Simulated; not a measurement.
# AgCl: response to strain

Aim: deform AgCl (equal xx and yy strain of +3 %) and compute stress, forces and field gradients with LAPW, PAW and all-electron datasets made for the crystal.

Computed with an electronic-structure code (DFT PBE, scalar-relativistic, unless a step's input says otherwise).

## Step 1: The structure to begin with

The structure is cubic, space group Fm-3m (No. 225). The conventional cell has a = 5.546 Å, b = 5.546 Å, c = 5.546 Å, α = 90.00°, β = 90.00°, γ = 90.00°. Around Ag (site symmetry m-3m) lie 6 Cl at 2.77 Å. Around Cl (site symmetry m-3m) lie 6 Ag at 2.77 Å.

Coordinates:

```xyz
2
Lattice="0.0000 2.7732 2.7731 2.7732 0.0000 2.7731 2.7732 2.7732 0.0000" Properties=species:S:1:pos:R:3 pbc="T T T"
Ag    2.7732    2.7732    2.7731
Cl    0.0000    0.0000    0.0000
```

Atoms are numbered in the order of the input: Ag1, Cl2.

## Step 2: After the deformation

Space group Fm-3m before, I4/mmm after.

## Step 3: LAPW, all electrons

input.yaml

```yaml
crystal:
  lattice:
    - [0.0, 2.8563445, 2.77315]
    - [2.8563445, 0.0, 2.77315]
    - [2.8563445, 2.8563445, 0.0]
  atoms:
    - { symbol: Ag, position: [0.5, 0.5, 0.5] }
    - { symbol: Cl, position: [0.0, 0.0, 0.0] }
kpoints:
  mp_grid: { grid: [8, 8, 8] }
  band_path:
    path:
      - [0.0, 0.0, 0.0]
      - [0.0, 0.5, 0.5]
      - [0.25, 0.75, 0.5]
      - [0.0, 0.5, 0.0]
      - [0.0, 0.0, 0.0]
      - [0.5, 0.5, 0.0]
      - [0.3826125, 0.6173875, 0.0]
      - [-0.3826125, 0.3826125, 0.0]
      - [0.0, 0.0, 0.0]
    npoints: 5
scf:
  occupations: { method: fermi_dirac, width: 0.02 }
hamiltonian:
  xc: pbe
  pseudopotentials: { kind: all_electron, lapw: { basis_error: 0.0005 } }
output:
  forces: true
  stress: true
  eigenvalues: true
```

Launch:

```bash
dft run input.yaml --threads 1 --pin off --max-ram 3072MiB --backend cpu --events-out ev --progress --plain --runs-dir out
```

Standard output, cut to the lines that bear on the results:

```text
LAPW: plane waves up to 7.724 Å⁻¹, error target 5.0e-4 eV per atom; small_component_spin mean_spin; Cl in spheres of 1.246 Å, 15 of its electrons in bands, Dirac shells []; Ag in spheres of 1.527 Å, 19 of its electrons in bands, Dirac shells []
[...]
Pseudopotentials: kind: all_electron
Pseudopotential: Ag, LAPW, valence charge 19, Koelling and Harmon's equation, gaussian nucleus
Pseudopotential: Cl, LAPW, valence charge 15, Koelling and Harmon's equation, gaussian nucleus
Functional definition: PBE
[...]
Crystal: 2 atoms, lattice volume = 45.251 Å³
Basis set: ecut = 227.29328840798914 eV, 339 PW (Γ), exchange–correlation at level 2
Bands: 21, of which v1, the nominal top of the filled ones, is band 17 counted from 1 (16 counted from 0)
Symmetry: 16 space group operations
Space group: I4/mmm (ITA 139), of the structure as read, at distance tolerance 3.6e-5 Å
k-points: 59 of 512
[...]
SCF iter   1: F=—  HF=-157215.376829 eV  |F-HF|=—  |Δ(HF+E_count)|=         —  Δρ=2.14e-2  dr2=4.37e-1  ethr=1.28e-3  ⟨swp⟩=2.0  Hψ=8213  notcnv=0
[...]
the basis was enlarged: its passes take 88.5 KiB over the memory plan, 1 of 1 planned eigensolver slots
[...]
SCF iter   7: F=-157215.178500 eV  HF=-157215.178500 eV  |F-HF|=8.44e-9  |Δ(HF+E_count)|=   7.81e-7  Δρ=2.32e-6  dr2=2.50e-9  ethr=1.01e-9  ⟨swp⟩=3.0  Hψ=3963  notcnv=0
[...]
NSCF: frozen V_eff on 41 k-points
SCF converged after 7 iterations
Free energy (F): -157215.178500 eV
[...]
E sigma→0 (E₀):  -157215.178500 eV
Fermi energy:    8.516880 eV
[...]
--- Forces (eV/Å), atoms counted from 1 ---
  atom   1  Ag     0.00000000     0.00000000    -0.00000000
  atom   2  Cl    -0.00000000     0.00000000     0.00000000
[...]
--- Stress (GPa, compression-positive) ---
       -0.979653       0.000000       0.000000
        0.000000      -0.979653      -0.000000
        0.000000      -0.000000      -0.681850
  P = ⅓ Tr σ = -0.8804 GPa (-8.804 kbar)
--- Band table (eV; the first three rows and the last of 59) ---
  k-point 0: bands = ["-237.6656", "-176.5923", "-176.5800", "-176.5800", "-81.5439", "-45.0786", "-45.0775", "-45.0775", "-6.7771", "5.7469", "5.7469", "5.8006", "5.8079", "5.8082", "5.8411", "5.9412", "5.9412", "8.9305", "18.7003", "18.7003", "18.7886"]
[...]
```

Run time: 6.8 s. Hardware: 1 thread of Intel Xeon 6975P-C (Granite Rapids), shared host; peak memory 0.38 GiB.

In short: pressure -0.88 GPa; gap 0.86 eV, indirect from N to Γ.

## Step 4: PAW on the default files

input.yaml

```yaml
crystal:
  lattice:
    - [0.0, 2.8563445, 2.77315]
    - [2.8563445, 0.0, 2.77315]
    - [2.8563445, 2.8563445, 0.0]
  atoms:
    - { symbol: Ag, position: [0.5, 0.5, 0.5] }
    - { symbol: Cl, position: [0.0, 0.0, 0.0] }
kpoints:
  mp_grid: { grid: [8, 8, 8] }
scf:
  occupations: { method: fermi_dirac, width: 0.02 }
hamiltonian:
  xc: pbe
  pseudopotentials: { kind: paw }
output:
  forces: true
  stress: true
  eigenvalues: true
  efg: { contact_densities: true }
```

Launch:

```bash
dft run input.yaml --threads 1 --pin off --max-ram 3072MiB --backend cpu --events-out ev --progress --plain --runs-dir out
```

Standard output, cut to the lines that bear on the results:

```text
Ag: output.efg is read without spin–orbit coupling, which moves field gradients at and beside such atoms by some per cent and up to a factor of two; PAW files take it under magnetization.noncollinear and magnetization.spin_orbit
[...]
Pseudopotentials: kind: paw
Pseudopotential: Ag, paw, valence charge 19, recommended cutoff 420 eV (normal)
Pseudopotential: Cl, paw, valence charge 7, recommended cutoff 420 eV (normal)
[... 1 set-up line as earlier in the session ...]
[...]
Crystal: 2 atoms, lattice volume = 45.251 Å³
Basis set: ecut = 420 eV, 909 PW (Γ), exchange–correlation on 54×54×60 points (8 copies of the dense FFT grid, shifted against one another)
Bands: 17, of which v1, the nominal top of the filled ones, is band 13 counted from 1 (12 counted from 0)
[... 2 set-up lines as earlier in the session ...]
k-points: 59 of 512
[...]
  atom   1  Ag     0.00000000     0.00000000     0.00000000
  atom   2  Cl    -0.00000000     0.00000000    -0.00000000
[...]
--- Stress (GPa, compression-positive) ---
       -0.978731       0.000000       0.000000
        0.000000      -0.978731       0.000000
        0.000000       0.000000      -0.682321
  P = ⅓ Tr σ = -0.8799 GPa (-8.799 kbar)
--- PAW observables at the nuclei: V_zz in 10²¹ V/m², potentials from the cell's mean, atoms counted from 1 ---
  atom   1  Ag V_zz =    -1.313628   η = 0.0000   by run symmetry: allowed
            electrostatic potential = -7474.735310 V   contact ρ = 948340.341049 e/Å³
  atom   2  Cl V_zz =    +1.546941   η = 0.0000   by run symmetry: allowed
            electrostatic potential = -1776.928321 V   contact ρ = 24097.442587 e/Å³
--- Band table (eV; the first three rows and the last of 59) ---
  k-point 0: bands = ["-82.3963", "-45.9330", "-45.9318", "-45.9318", "-7.6358", "4.8895", "4.8895", "4.9431", "4.9505", "4.9507", "4.9834", "5.0835", "5.0835", "8.0713", "17.8421", "17.8421", "17.9303"]
[...]
```

Wall time 2.1 s (1 thread of Intel Xeon 6975P-C (Granite Rapids), shared host); peak memory 0.42 GiB.

In short: pressure -0.88 GPa; gap on the k mesh 0.86 eV; Vzz Ag1 -1.31 (η = 0.00), Cl2 1.55 (η = 0.00) (10²¹ V/m²).

## Step 5: Datasets made for this crystal

input.yaml: that of step 4 with these lines changed.

```diff
@@ -14,3 +14,3 @@
   xc: pbe
-  pseudopotentials: { kind: paw }
+  pseudopotentials: { kind: all_electron, datasets: crystal }
 output:
```

Launch:

```bash
dft run input.yaml --threads 1 --pin off --max-ram 3072MiB --backend cpu --events-out ev --progress --plain --runs-dir out
```

Standard output, cut to the lines that bear on the results:

```text
[...]
Ag: output.efg is read without spin–orbit coupling, which moves field gradients at and beside such atoms by some per cent and up to a factor of two; PAW files take it under magnetization.noncollinear and magnetization.spin_orbit
[...]
[... 1 set-up line as earlier in the session ...]
Pseudopotential: Ag, paw, valence charge 19, recommended cutoff 260 eV (normal), Koelling and Harmon's equation, gaussian nucleus
Pseudopotential: Cl, paw, valence charge 7, recommended cutoff 260 eV (normal), Koelling and Harmon's equation, gaussian nucleus
[... 1 set-up line as earlier in the session ...]
[...]
Crystal: 2 atoms, lattice volume = 45.251 Å³
Basis set: ecut = 260 eV, 427 PW (Γ), exchange–correlation on 48×48×48 points (8 copies of the dense FFT grid, shifted against one another)
Bands: 13, of which v1, the nominal top of the filled ones, is band 9 counted from 1 (8 counted from 0)
[... 1 set-up line as earlier in the session ...]
[...]
--- Forces (eV/Å), atoms counted from 1 ---
  atom   1  Ag     0.00000000     0.00000000     0.00000000
  atom   2  Cl    -0.00000000     0.00000000    -0.00000000
[...]
--- Stress (GPa, compression-positive) ---
       -0.978198       0.000000       0.000000
        0.000000      -0.978198       0.000000
        0.000000       0.000000      -0.678679
  P = ⅓ Tr σ = -0.8784 GPa (-8.784 kbar)
  It holds what live shells' own plane waves past their cutoff add
--- PAW observables at the nuclei: V_zz in 10²¹ V/m², potentials from the cell's mean, atoms counted from 1 ---
  atom   1  Ag V_zz =    -1.308230   η = 0.0000   by run symmetry: allowed
            electrostatic potential = -7474.666698 V   contact ρ = 948342.949386 e/Å³
  atom   2  Cl V_zz =    +1.533529   η = 0.0000   by run symmetry: allowed
            electrostatic potential = -1776.900008 V   contact ρ = 24122.277598 e/Å³
--- Band table (eV; the first three rows and the last of 59) ---
  k-point 0: bands = ["-6.7771", "5.7470", "5.7470", "5.8005", "5.8081", "5.8082", "5.8412", "5.9412", "5.9412", "8.9306", "18.7003"]
[...]
```

Wall time 4.2 s (1 thread of Intel Xeon 6975P-C (Granite Rapids), shared host); peak memory 0.51 GiB.

In short: pressure -0.88 GPa; gap on the k mesh 0.86 eV; Vzz Ag1 -1.31 (η = 0.00), Cl2 1.53 (η = 0.00) (10²¹ V/m²).

## Step 6: Side by side

Stress (GPa, compression positive):

| method | xx | yy | zz | yz | xz | xy |
| --- | --- | --- | --- | --- | --- | --- |
| LAPW | -0.98 | -0.98 | -0.68 | 0.00 | 0.00 | 0.00 |
| PAW | -0.98 | -0.98 | -0.68 | 0.00 | 0.00 | 0.00 |
| crystal datasets | -0.98 | -0.98 | -0.68 | 0.00 | 0.00 | 0.00 |

| method | pressure (GPa) | gap on the k mesh (eV) | Vzz Ag1 (10²¹ V/m²) | Vzz Cl2 (10²¹ V/m²) | SCF cycles, all passes |
| --- | --- | --- | --- | --- | --- |
| LAPW | -0.88 | 0.86 | – | – | 7 |
| PAW | -0.88 | 0.86 | -1.31 | 1.55 | 6 |
| crystal datasets | -0.88 | 0.86 | -1.31 | 1.53 | 8 |

## Step 7: What came out

```
                                 quantity                                              value
                                 pressure  LAPW -0.88, PAW -0.88, crystal datasets -0.88 GPa
largest shear or deviatoric stress (LAPW)                                           0.20 GPa
```

**Reading.** The largest part of the stress beyond the pressure is 0.20 GPa in size, in the zz component; the atoms are carried along and not relaxed. No run of the undeformed cell stands beside it, so the pressure holds what the given cell had before the change. PAW: stress within 0.01 GPa of LAPW. Crystal datasets: stress within 0.01 GPa of LAPW.
